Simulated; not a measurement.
**TaF3: single points about a listed cell**

A set of self-consistent runs on TaF3 under further strains and shifts, swapped elements, distortions that keep the symmetry, to map its energy surface near the listed cell.

Method: DFT PBEsol, scalar-relativistic, plane waves, PAW.

1 further run of the same task is left out (set aside as unsound or not needed).

## 1. Starting point

Symmetry: Pm-3m, No. 221, cubic system. Conventional cell: a = 3.901 Å, b = 3.901 Å, c = 3.901 Å, α = 90.00°, β = 90.00°, γ = 90.00°. Ta (site symmetry m-3m) is surrounded by 6 F at 1.95 Å. F (site symmetry 4/mmm) is surrounded by 2 Ta at 1.95 Å.

Coordinates:

```xyz
4
Lattice="3.9012 0.0000 0.0000 0.0000 3.9012 0.0000 0.0000 0.0000 3.9012" Properties=species:S:1:pos:R:3 pbc="T T T"
Ta    0.0000    0.0000    0.0000
F     1.9506    0.0000    0.0000
F     0.0000    1.9506    0.0000
F     0.0000    0.0000    1.9506
```

The structure comes from the Crystallography Open Database.

## 2. A distortion that keeps the symmetry

What differs from the listed cell: strain xx, yy, zz, yz, xz, xy = +0.8, +0.8, +0.8, +0.0, +0.0, +0.0 %.

input.yaml reads:

```yaml
crystal:
  lattice:
    - [3.930732084, 0.0, 0.0]
    - [0.0, 3.930732084, 0.0]
    - [0.0, 0.0, 3.930732084]
  atoms:
    - { symbol: Ta, position: [0.0, 0.0, 0.0] }
    - { symbol: F, position: [0.5, 0.0, 0.0] }
    - { symbol: F, position: [0.0, 0.5, 0.0] }
    - { symbol: F, position: [0.0, 0.0, 0.5] }
basis:
  ecutwfc: 420
kpoints:
  mp_grid: { grid: [12, 12, 12] }
hamiltonian:
  xc: pbesol
scf:
  occupations: { method: gaussian, width: 0.1 }
output:
  forces: true
  stress: true
  eigenvalues: true
```

The program printed, cut to the lines that bear on the results:

```text
Warning: RAYON_NUM_THREADS=1 ignored (pool sized by the plan → 1); use --threads N
[...]
Pseudopotentials: kind: paw
Pseudopotential: Ta, paw, valence charge 13, recommended cutoff 420 eV (normal), Ta.paw
Pseudopotential: F, paw, valence charge 7, recommended cutoff 420 eV (normal), F.paw
Functional definition: PBEsol
[...]
Crystal: 4 atoms, lattice volume = 60.732 Å³
Basis set: ecut = 420 eV, 1213 PW (Γ), exchange–correlation on 54×54×54 points (8 copies of the dense FFT grid, shifted against one another)
Bands: 21, of which v1, the nominal top of the filled ones, is band 17 counted from 1 (16 counted from 0)
Symmetry: 48 space group operations
Space group: Pm-3m (ITA 221), of the structure as read, at distance tolerance 3.9e-5 Å
k-points: 84 of 1728
[...]
SCF iter   1: F=—  HF=-12208.638088 eV  |F-HF|=—  |Δ(HF+E_count)|=         —  Δρ=1.71e-2  dr2=1.15e-1  ethr=1.77e-3  ⟨swp⟩=5.5  Hψ=8362  notcnv=0
[...]
SCF iter   7: F=-12208.606253 eV  HF=-12208.606253 eV  |F-HF|=4.91e-9  |Δ(HF+E_count)|=   1.32e-7  Δρ=3.40e-6  dr2=5.22e-9  ethr=2.94e-10  ⟨swp⟩=6.2  Hψ=7429  notcnv=0
[...]
SCF converged after 7 iterations
Free energy (F): -12208.606253 eV
[...]
E sigma→0 (E₀):  -12208.598351 eV
Entropy (-TS):   -0.015804 eV (-3.951 meV/atom)
Fermi energy:    9.741603 eV
[...]
--- Forces (eV/Å), atoms counted from 1 ---
  atom   1  Ta    -0.00000000     0.00000000     0.00000000
  atom   2  F     -0.00000000    -0.00000000     0.00000000
  atom   3  F      0.00000000     0.00000000    -0.00000000
  atom   4  F      0.00000000    -0.00000000     0.00000000
[...]
--- Stress (GPa, compression-positive) ---
       16.072975       0.000000       0.000000
        0.000000      16.072975       0.000000
        0.000000       0.000000      16.072975
  P = ⅓ Tr σ = 16.0730 GPa (160.730 kbar)
--- Band table (eV; the first three rows and the last of 84) ---
  k-point 0: bands = ["-60.3416", "-27.1837", "-27.1837", "-27.1837", "-19.0098", "-18.7029", "-18.7029", "-0.2891", "-0.2891", "-0.2891", "0.6769", "0.6769", "0.6769", "0.7032", "0.7032", "0.7032", "8.5209", "8.5209", "8.5209", "9.3217", "12.2179"]
[...]
```

Run time: 6 s. Hardware: 1 thread of an Arm CPU, shared host; peak memory 0.43 GiB.

## 3. A distortion of lower symmetry

The change: strain xx, yy, zz, yz, xz, xy = -0.5, -0.5, -0.5, +2.0, +2.0, -2.0 %.

Changes to input.yaml since step 2:

```diff
@@ -2,5 +2,5 @@
   lattice:
-    - [3.930732084, 0.0, 0.0]
-    - [0.0, 3.930732084, 0.0]
-    - [0.0, 0.0, 3.930732084]
+    - [3.880757712, -0.078024, 0.078024]
+    - [-0.078024, 3.880757712, 0.078024]
+    - [0.078024, 0.078024, 3.880757712]
   atoms:
@@ -13,3 +13,3 @@
 kpoints:
-  mp_grid: { grid: [12, 12, 12] }
+  mp_grid: { grid: [9, 9, 9] }
 hamiltonian:
@@ -22 +22,2 @@
   eigenvalues: true
+  populations: true
```

The program printed, cut to the lines that bear on the results:

```text
Warning: RAYON_NUM_THREADS=1 ignored (pool sized by the plan → 1); use --threads N
[...]
[... 4 set-up lines as earlier in the session ...]
[...]
Crystal: 4 atoms, lattice volume = 58.373 Å³
Basis set: ecut = 420 eV, 1141 PW (Γ), exchange–correlation on 54×54×54 points (8 copies of the dense FFT grid, shifted against one another)
Bands: 21, of which v1, the nominal top of the filled ones, is band 17 counted from 1 (16 counted from 0)
Symmetry: 12 space group operations
Space group: R-3m (ITA 166), of the structure as read, at distance tolerance 3.9e-5 Å
k-points: 85 of 729
[...]
SCF iter   1: F=—  HF=-12208.368684 eV  |F-HF|=—  |Δ(HF+E_count)|=         —  Δρ=1.65e-2  dr2=9.67e-2  ethr=1.77e-3  ⟨swp⟩=5.6  Hψ=8448  notcnv=0
[...]
Entropy (-TS):   -0.019659 eV (-4.915 meV/atom)
Fermi energy:    10.322164 eV
[...]
--- Forces (eV/Å), atoms counted from 1 ---
  atom   1  Ta    -0.00000000    -0.00000000     0.00000000
  atom   2  F      0.00000000    -0.00000000    -0.00000000
  atom   3  F     -0.00000000     0.00000000    -0.00000000
  atom   4  F      0.00000000    -0.00000000     0.00000000
[...]
--- Stress (GPa, compression-positive) ---
       23.331870      -1.519961       1.519961
       -1.519961      23.331870       1.519961
        1.519961       1.519961      23.331870
  P = ⅓ Tr σ = 23.3319 GPa (233.319 kbar)
--- Band table (eV; the first three rows and the last of 85) ---
  k-point 0: bands = ["-59.7908", "-26.7292", "-26.7292", "-26.6249", "-18.7499", "-18.4290", "-18.4290", "0.0409", "0.0409", "0.1839", "0.8576", "0.9799", "0.9799", "1.1469", "1.1563", "1.1563", "8.9377", "8.9776", "8.9776", "9.8983", "12.9818"]
[...]
--- Löwdin populations: 4 sites ---
  site symbol       q [e]
     0     Ta     11.8238
     1      F      7.3578
     2      F      7.3578
     3      F      7.3578
  spilling = 0.003027 (of n_electrons = 34.000000)
```

Run time: 6.9 s. Hardware: 1 thread of an Arm CPU, shared host; peak memory 0.42 GiB.

Site by site:

| atom | Löwdin electrons |
| --- | --- |
| Ta1 | 11.82 |
| F2 | 7.36 |
| F3 | 7.36 |
| F4 | 7.36 |

## 4. Substitution of an element, cell strained: Ta → V, first probe

What differs from the listed cell: V takes all sites of Ta, and lengths are scaled by 0.970 as a first guess of the size; strain xx, yy, zz, yz, xz, xy = -3.3, -3.3, -3.3, +0.0, +0.0, +0.0 %.

input.yaml reads:

```yaml
crystal:
  lattice:
    - [3.658558814, 0.0, 0.0]
    - [0.0, 3.658558814, 0.0]
    - [0.0, 0.0, 3.658558814]
  atoms:
    - { symbol: V, position: [0.0, 0.0, 0.0], spin: 2.0 }
    - { symbol: F, position: [0.5, 0.0, 0.0] }
    - { symbol: F, position: [0.0, 0.5, 0.0] }
    - { symbol: F, position: [0.0, 0.0, 0.5] }
basis:
  ecutwfc: 420
kpoints:
  mp_grid: { grid: [6, 6, 6] }
hamiltonian:
  xc: pbesol
scf:
  occupations: { method: gaussian, width: 0.1 }
  lower_state_search: "off"
output:
  forces: true
  stress: true
  eigenvalues: true
  populations: true
magnetization:
  spin_polarized: true
```

The program printed:

```text
Warning: RAYON_NUM_THREADS=1 ignored (pool sized by the plan → 1); use --threads N
Engine: dft, aarch64-unknown-linux-gnu
[... 1 set-up line as earlier in the session ...]
Pseudopotential: V, paw, valence charge 13, recommended cutoff 420 eV (normal), V.paw
[... 2 set-up lines as earlier in the session ...]
  exchange = pbesol_x
  correlation = pbesol_c
Crystal: 4 atoms, lattice volume = 48.970 Å³
Basis set: ecut = 420 eV, 949 PW (Γ), exchange–correlation on 50×50×50 points (8 copies of the dense FFT grid, shifted against one another)
Bands: 22, of which v1, the nominal top of the filled ones, is band 17 counted from 1 (16 counted from 0)
[... 1 set-up line as earlier in the session ...]
Space group: Pm-3m (ITA 221), of the structure as read, at distance tolerance 3.7e-5 Å
Magnetic group: BNS 221.92 (UNI 1594), of the structure as read, at distance tolerance 3.7e-5 Å
k-points: 20 of 216
Non-local potential: V, projectors of the file, l = 0: 3, l = 1: 2, l = 2: 3, l = 3: 1
Non-local potential: F, projectors of the file, l = 0: 2, l = 1: 2, l = 2: 1
PAW form: soft (Blöchl's): semilocal exchange-correlation on the pseudo side does not see the compensation charge
PAW frozen core: V, regenerated for the run's functional, and the local potential with it (the file was generated under x = pbe(κ = 0.804, μ = 0.2195149727645171), c = pbe(β = 0.06672455060314922))
PAW frozen core: F, regenerated for the run's functional, and the local potential with it (the file was generated under x = pbe(κ = 0.804, μ = 0.2195149727645171), c = pbe(β = 0.06672455060314922))
PAW one-centre angular grid: V, 590 points (default); XC on 64 Gauss nodes
PAW one-centre angular grid: F, 110 points (default); XC on 64 Gauss nodes
Initial density: superposition of atomic densities (chi_scale 0.1, normalization cell, long waves kept (reshape's long-wave potential 0.01 eV rms))
Starting moments: Σ|m| = 2 μB on 1 of 4 sites
Initial wavefunctions: pseudopotential atomic-orbital guess
Functional: x = pbesol(κ = 0.804, μ = 0.12345679012345678), c = pbesol(β = 0.046)
SCF iter   1: F=—  HF=-5293.583414 eV  |F-HF|=—  |Δ(HF+E_count)|=         —  Δρ=1.31e-1 (↑1.10e-1 ↓1.31e-1)  dr2=2.99e1  dr2_m=1.45e-1  M=1.716 μB ∫|m|=1.802 μB  β_m=0.30  ethr=3.10e-3  ⟨swp⟩=5.4  Hψ=3590  notcnv=0
preconditioner: auto → Resta (q_TF=auto, 2.567 Å⁻¹)  ε∞=6.7  [insulator: Δε(μ)=0.125 eV  Ē_g=11.290 eV  σ=0.100 eV  W_gap=0.54  n_scr=18 (ndim 8)  ℏωp=27.1 eV  f_vac=0.156  D(μ)=2.60/eV (n_scr^D=26)  ε∞_Penn≈6.7]
spin=Collinear: Resta preconditioning applied to the charge; magnetization (m = ρ↑ − ρ↓) channel mixes plain (no charge-response kernel on spin).
SCF iter   2: F=—  HF=-5289.260505 eV  |F-HF|=—  |Δ(HF+E_count)|=    4.32e0  Δρ=3.42e-2 (↑3.42e-2 ↓2.23e-2)  dr2=1.20e0  dr2_m=1.11e-1  M=1.979 μB ∫|m|=2.017 μB  β_m=1.00  ethr=3.10e-3  ⟨swp⟩=3.0  Hψ=2231  notcnv=0  defer=17
SCF iter   3: F=—  HF=-5289.243950 eV  |F-HF|=—  |Δ(HF+E_count)|=   1.66e-2  Δρ=1.80e-2 (↑1.80e-2 ↓1.40e-2)  dr2=6.46e-1  dr2_m=5.04e-3  M=2.000 μB ∫|m|=2.040 μB  β_m=1.00  ethr=3.10e-3  ⟨swp⟩=2.0  Hψ=1349  notcnv=0  defer=17
SCF iter   4: F=—  HF=-5289.128330 eV  |F-HF|=—  |Δ(HF+E_count)|=   1.16e-1  Δρ=8.45e-3 (↑8.45e-3 ↓7.35e-3)  dr2=9.54e-2  dr2_m=5.77e-4  M=2.000 μB ∫|m|=2.038 μB  β_m=0.30  ethr=1.90e-3  ⟨swp⟩=2.3  Hψ=1686  notcnv=0  defer=18
SCF iter   5: F=—  HF=-5289.157809 eV  |F-HF|=—  |Δ(HF+E_count)|=   2.95e-2  Δρ=6.12e-3 (↑6.12e-3 ↓5.32e-3)  dr2=5.08e-2  dr2_m=6.03e-4  M=2.000 μB ∫|m|=2.035 μB  β_m=0.30  ethr=2.81e-4  ⟨swp⟩=2.0  Hψ=1637  notcnv=0  defer=26
Mixer restart at iter 5: flushing history
spin-set hold released at iteration 5 (site moments contracting): the magnetisation degrees of freedom join the quasi-Newton model from the next iteration; the mixer history was flushed
SCF iter   6: F=—  HF=-5289.158795 eV  |F-HF|=—  |Δ(HF+E_count)|=   9.86e-4  Δρ=2.90e-3 (↑2.90e-3 ↓2.40e-3)  dr2=1.18e-2  dr2_m=2.01e-4  M=2.000 μB ∫|m|=2.035 μB  β_m=0.47  ethr=1.49e-4  ⟨swp⟩=1.7  Hψ=1157  notcnv=0  defer=27
SCF iter   7: F=—  HF=-5289.170820 eV  |F-HF|=—  |Δ(HF+E_count)|=   1.20e-2  Δρ=1.05e-3 (↑1.05e-3 ↓9.90e-4)  dr2=2.09e-3  dr2_m=2.27e-5  M=2.000 μB ∫|m|=2.035 μB  β_m=0.63  ethr=3.47e-5  ⟨swp⟩=2.5  Hψ=1478  notcnv=0  defer=27
SCF iter   8: F=—  HF=-5289.177216 eV  |F-HF|=—  |Δ(HF+E_count)|=   6.40e-3  Δρ=3.78e-4 (↑3.40e-4 ↓3.78e-4)  dr2=5.17e-4  dr2_m=1.28e-6  M=2.000 μB ∫|m|=2.034 μB  β_m=0.81  ethr=6.15e-6  ⟨swp⟩=2.0  Hψ=1641  notcnv=0  defer=27
SCF iter   9: F=—  HF=-5289.179244 eV  |F-HF|=—  |Δ(HF+E_count)|=   2.03e-3  Δρ=1.33e-4 (↑1.11e-4 ↓1.33e-4)  dr2=3.05e-5  dr2_m=1.71e-7  M=2.000 μB ∫|m|=2.034 μB  β_m=0.91  ethr=1.52e-6  ⟨swp⟩=2.0  Hψ=1302  notcnv=0  defer=27
SCF iter  10: F=—  HF=-5289.178833 eV  |F-HF|=—  |Δ(HF+E_count)|=   4.11e-4  Δρ=3.15e-5 (↑3.01e-5 ↓3.15e-5)  dr2=1.52e-6  dr2_m=1.19e-8  M=2.000 μB ∫|m|=2.034 μB  β_m=0.95  ethr=8.99e-8  ⟨swp⟩=2.1  Hψ=1521  notcnv=0  defer=27
SCF iter  11: F=-5289.178837 eV  HF=-5289.178837 eV  |F-HF|=4.04e-8  |Δ(HF+E_count)|=   3.31e-6  Δρ=5.36e-6 (↑5.36e-6 ↓4.11e-6)  dr2=2.30e-8  dr2_m=3.91e-10  M=2.000 μB ∫|m|=2.034 μB  ethr=2.94e-10  ⟨swp⟩=6.2  Hψ=4014  notcnv=0
SCF 1 converged in 11 iterations: F = -5289.178837 eV  dr2 = 2.30e-8
SCF converged after 11 iterations
Magnetization: 2.0000 μB (18.0000 up, 16.0000 down)
Absolute magnetization: 2.0374 μB (∫|ρ↑−ρ↓|, with the PAW one-centre terms)
Spin contamination: 0.0061 ħ² per cell (⟨S²⟩ above its minimum at these occupations)
Per-site moments (μB) at R_I (Å): [(1.4091083356233163, 0.7545777553875), (0.024323408177226367, 0.7545777553875), (0.024323408177225708, 0.7545777553875), (0.02432340817722585, 0.7545777553875)]
Free energy (F): -5289.178837 eV
Harris-Foulkes:  -5289.178837 eV  (|F-HF|=4.04e-8)
Internal energy: -5289.169829 eV  (E = F + TS)
E sigma→0 (E₀):  -5289.174333 eV
Entropy (-TS):   -0.009008 eV (-2.252 meV/atom)
Fermi energy:    7.340372 eV
--- Per-component energies (eV) ---
  E_band       = -406.043527
  E_kinetic    = 959.699356
  E_local      = -3700.147580  (includes V_loc(G=0)·N_el)
  E_nonlocal   = 180.391292
  E_hartree    = 1509.529091
  E_xc         = -364.566137
  E_vxc        = -468.093053  (∫ρ·V_xc dr)
  E_paw        = -1669.821455  (= ΣΔE_a)
  E_vpaw       = -396.957896  (= ΣTr[D̂ρ^β])
  E_aug_tail   = 0.006427  (compensation charges beyond the density's cutoff)
  E_ewald      = -2204.537830
  E_core_change = 0.277007  (= ΣΔE_core)
  E_smearing   = -0.009008  (= −TS)
  E_closure    = 0.000000  (closes the sum)
  Σ components = -5289.178837   (vs F -5289.178837, Δ=0.00e0)
--- Forces (eV/Å), atoms counted from 1 ---
  atom   1  V     -0.00000000     0.00000000     0.00000000
  atom   2  F      0.00000000    -0.00000000     0.00000000
  atom   3  F      0.00000000     0.00000000     0.00000000
  atom   4  F      0.00000000     0.00000000     0.00000000
  max |Σ_I F_I| component: 2.04e-29 eV/Å
--- Stress (GPa, compression-positive) ---
       22.546339       0.000000       0.000000
       -0.000000      22.546339       0.000000
        0.000000       0.000000      22.546339
  P = ⅓ Tr σ = 22.5463 GPa (225.463 kbar)
--- Band table (eV; the first three rows and the last of 40) ---
  k-point 0 ↑: bands = ["-58.7213", "-32.7889", "-32.7889", "-32.7889", "-19.0773", "-18.3838", "-18.3838", "-0.8779", "-0.8779", "-0.8779", "1.0281", "1.0281", "1.0281", "1.1929", "1.1929", "1.1929", "5.8123", "5.8123", "5.8123", "8.3228", "8.3228", "10.5861"]
  k-point 1 ↑: bands = ["-58.7207", "-32.8209", "-32.7880", "-32.7880", "-18.9935", "-18.3806", "-18.2967", "-1.2414", "-0.8274", "-0.8274", "0.7253", "0.7951", "0.7951", "0.9758", "1.1477", "1.1477", "5.8204", "6.1895", "6.1895", "8.3252", "8.9676", "11.0631"]
  k-point 2 ↑: bands = ["-58.7195", "-32.8840", "-32.7864", "-32.7864", "-18.8744", "-18.3742", "-18.0600", "-2.0966", "-0.6732", "-0.6732", "0.1625", "0.2678", "0.2678", "0.8738", "1.1442", "1.1442", "5.8368", "6.8814", "6.8814", "8.3299", "9.9516", "12.3269"]
  k-point 19 ↓: bands = ["-56.8282", "-31.1087", "-31.1087", "-31.1087", "-17.7506", "-17.7506", "-17.7506", "-2.4649", "-2.2017", "-2.2017", "-1.3796", "-1.3796", "-1.3796", "1.9713", "1.9713", "1.9713", "10.0066", "10.0066", "10.0066", "12.9484", "12.9484", "14.4731"]
--- Löwdin populations: 4 sites ---
  site symbol       q [e]    m [muB]
     0      V     11.6302     1.9139
     1      F      7.4296     0.0227
     2      F      7.4296     0.0227
     3      F      7.4296     0.0227
  spilling = 0.002382 (of n_electrons = 34.000000)
```

Run time: 4.3 s. Hardware: 1 thread of an Arm CPU, shared host; peak memory 0.36 GiB.

Per atom:

| atom | moment in the atom's sphere (μB) | Löwdin electrons |
| --- | --- | --- |
| V1 | 1.41 | 11.63 |
| F2 | 0.02 | 7.43 |
| F3 | 0.02 | 7.43 |
| F4 | 0.02 | 7.43 |

(Continued in part 2 of 2.)
